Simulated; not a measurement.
**YbB6 (Pm-3m): equation of state with a fit**

Where is the equilibrium volume of YbB6 (Pm-3m), and how stiff is it? Aim: an equation of state with a fit, for YbB6 (Pm-3m), run from a script.

The COD entry's cell or inner coordinates are ideal or old and differ from later refinements, so a difference from it is no clean test against experiment.

Computed with the Python package of the program. Level of theory: DFT PBEsol, plane waves, PAW.

## (1) Starting point

It takes space group Pm-3m (No. 221, cubic). Conventional cell: a = 4.144 Å, b = 4.144 Å, c = 4.144 Å, α = 90.00°, β = 90.00°, γ = 90.00°. Yb (site symmetry m-3m) has 24 B at 3.05 Å as nearest neighbours. B (site symmetry 4mm) has 5 B at 1.72 Å as nearest neighbours.

The script holds or builds the structure itself.

## (2) The script

eos.py reads:

```python
"""Bulk modulus of YbB6 from an E(V) curve."""

import warnings

import dft as az
import numpy as np

VECTORS = np.array([
    [4.1444, 0.0, 0.0],
    [0.0, 4.1444, 0.0],
    [0.0, 0.0, 4.1444],
])
SITES = [
    ("Yb", [0.0, 0.0, 0.0]),
    ("B", [0.207, 0.5, 0.5]),
    ("B", [0.5, 0.207, 0.5]),
    ("B", [0.793, 0.5, 0.5]),
    ("B", [0.5, 0.793, 0.5]),
    ("B", [0.5, 0.5, 0.207]),
    ("B", [0.5, 0.5, 0.793]),
]


def crystal_on(cell):
    crystal = az.Crystal(lattice=az.Lattice.of(cell))
    for symbol, position in SITES:
        crystal = crystal.atom(symbol, position)
    return crystal

warnings.simplefilter("ignore", az.DeckWarning)

# uniform scaling of the cell
volumes, energies = [], []
for scale in np.linspace(0.9, 1.1, 9):
    cell = VECTORS * scale ** (1 / 3)
    setup = crystal_on(cell).calculation()
    setup = setup.basis(630, xc_grid=3)
    setup = setup.occupations("Methfessel-Paxton", width=0.2)
    setup = setup.functional(az.Functional.PBESOL)
    setup = setup.kpoints(7, 7, 7)
    data = setup.run().report
    volumes.append(abs(np.linalg.det(cell)) / len(SITES))
    energies.append(data["free_energy_ev"] / len(SITES))
    print(f"V = {volumes[-1]:8.4f} A^3/atom  F = {energies[-1]:.5f} eV/atom")

# third-order Birch-Murnaghan: a cubic in V^(-2/3)
x = np.array(volumes) ** (-2 / 3)
poly = np.polynomial.Polynomial.fit(x, energies, 3).convert()
roots = poly.deriv().roots()
x0 = min((r.real for r in roots if abs(r.imag) < 1e-9 and poly.deriv(2)(r.real) > 0), key=lambda r: abs(r - x.mean()))
v0 = x0 ** -1.5
b0 = 4 / 9 * poly.deriv(2)(x0) * v0 ** (-7 / 3) * 160.21766
b1 = 4 + 2 / 3 * x0 * poly.deriv(3)(x0) / poly.deriv(2)(x0)
print(f"V0 = {v0:.4f} A^3/atom, B0 = {b0:.1f} GPa, dB/dP = {b1:.2f}")
```

## (3) What the engine is handed

The engine receives this input (first run):

```yaml
crystal:
  lattice:
    - [4.001374205559572, 0.0, 0.0]
    - [0.0, 4.001374205559572, 0.0]
    - [0.0, 0.0, 4.001374205559572]
  atoms:
    - { symbol: Yb, position: [0.0, 0.0, 0.0] }
    - { symbol: B, position: [0.207, 0.5, 0.5] }
    - { symbol: B, position: [0.5, 0.207, 0.5] }
    - { symbol: B, position: [0.793, 0.5, 0.5] }
    - { symbol: B, position: [0.5, 0.793, 0.5] }
    - { symbol: B, position: [0.5, 0.5, 0.207] }
    - { symbol: B, position: [0.5, 0.5, 0.793] }
basis:
  ecutwfc: 630.0
  xc_grid: 3
kpoints:
  mp_grid:
    grid: [7, 7, 7]
hamiltonian:
  xc: pbesol
scf:
  occupations:
    method: methfessel_paxton
    width: 0.2
```

## (4) The run

Launch:

```sh
python eos.py
```

The log of the run:

```text
V =   9.1523 A^3/atom  F = -2084.97557 eV/atom
V =   9.4065 A^3/atom  F = -2084.99644 eV/atom
V =   9.6607 A^3/atom  F = -2085.00890 eV/atom
V =   9.9150 A^3/atom  F = -2085.01387 eV/atom
V =  10.1692 A^3/atom  F = -2085.01219 eV/atom
V =  10.4234 A^3/atom  F = -2085.00457 eV/atom
V =  10.6777 A^3/atom  F = -2084.99166 eV/atom
V =  10.9319 A^3/atom  F = -2084.97403 eV/atom
V =  11.1861 A^3/atom  F = -2084.95219 eV/atom
V0 = 9.9738 A^3/atom, B0 = 160.2 GPa, dB/dP = 3.53
```

It took 18 s on 1 thread of AMD EPYC 9R45 (Zen 5), shared host; peak memory 0.52 GiB.

## (5) What changed from run to run

The engine's inputs for some of the other runs:

Run 2, against run 1:

```diff
@@ -3,3 +3,3 @@
-    - [4.001374205559572, 0.0, 0.0]
-    - [0.0, 4.001374205559572, 0.0]
-    - [0.0, 0.0, 4.001374205559572]
+    - [4.038086111328366, 0.0, 0.0]
+    - [0.0, 4.038086111328366, 0.0]
+    - [0.0, 0.0, 4.038086111328366]
```

Run 4, against run 1:

```diff
@@ -3,3 +3,3 @@
-    - [4.001374205559572, 0.0, 0.0]
-    - [0.0, 4.001374205559572, 0.0]
-    - [0.0, 0.0, 4.001374205559572]
+    - [4.109571462611101, 0.0, 0.0]
+    - [0.0, 4.109571462611101, 0.0]
+    - [0.0, 0.0, 4.109571462611101]
```

Run 8, against run 1:

```diff
@@ -3,3 +3,3 @@
-    - [4.001374205559572, 0.0, 0.0]
-    - [0.0, 4.001374205559572, 0.0]
-    - [0.0, 0.0, 4.001374205559572]
+    - [4.245522561204751, 0.0, 0.0]
+    - [0.0, 4.245522561204751, 0.0]
+    - [0.0, 0.0, 4.245522561204751]
```

## (6) What each run gave

The 9 runs, in the order started:

```csv
run,volume (Å³/atom),energy from run 4 (meV/atom),SCF cycles,CPU time (s)
1,9.152,38.30,12,1.6
2,9.407,17.43,12,1.6
3,9.661,4.97,12,1.6
4,9.915,0.00,12,1.8
5,10.169,1.68,12,1.8
6,10.423,9.30,12,1.8
7,10.678,22.21,13,2
8,10.932,39.84,13,1.9
9,11.186,61.68,13,1.9
```

Energies are free energies F = E - TS of the smeared occupations. 

## (7) Summary of results

| quantity | value |
| --- | --- |
| runs compared | 9 |
| range of energy | 61.68 meV/atom |
| lowest point, volume (Å³/atom) | 9.915 |
| equilibrium volume (fit) | 9.97 Å³/atom |
| bulk modulus (fit) | 160 GPa |

In words: A third-order Birch-Murnaghan fit through the 9 points has its minimum at 9.97 Å³ an atom, 1.9 % below the typed cell, with a bulk modulus of 160 GPa and dB/dP = 3.5. From that minimum the energy rises by 38.5 meV an atom on the compressed side and 61.9 meV on the expanded side. Caveats:
- Semilocal functionals put the nearly full 4f shell of Yb too close to the Fermi level.
- Shape and fractional positions are held along the curve, so the bulk modulus is an upper value where they are free to relax.
- Cold and Methfessel-Paxton smearing aren't meant for a gap as narrow as their width.
- Of the deposited cell: the entry's cell lengths or inner coordinates differ somewhat from later room-temperature determinations.
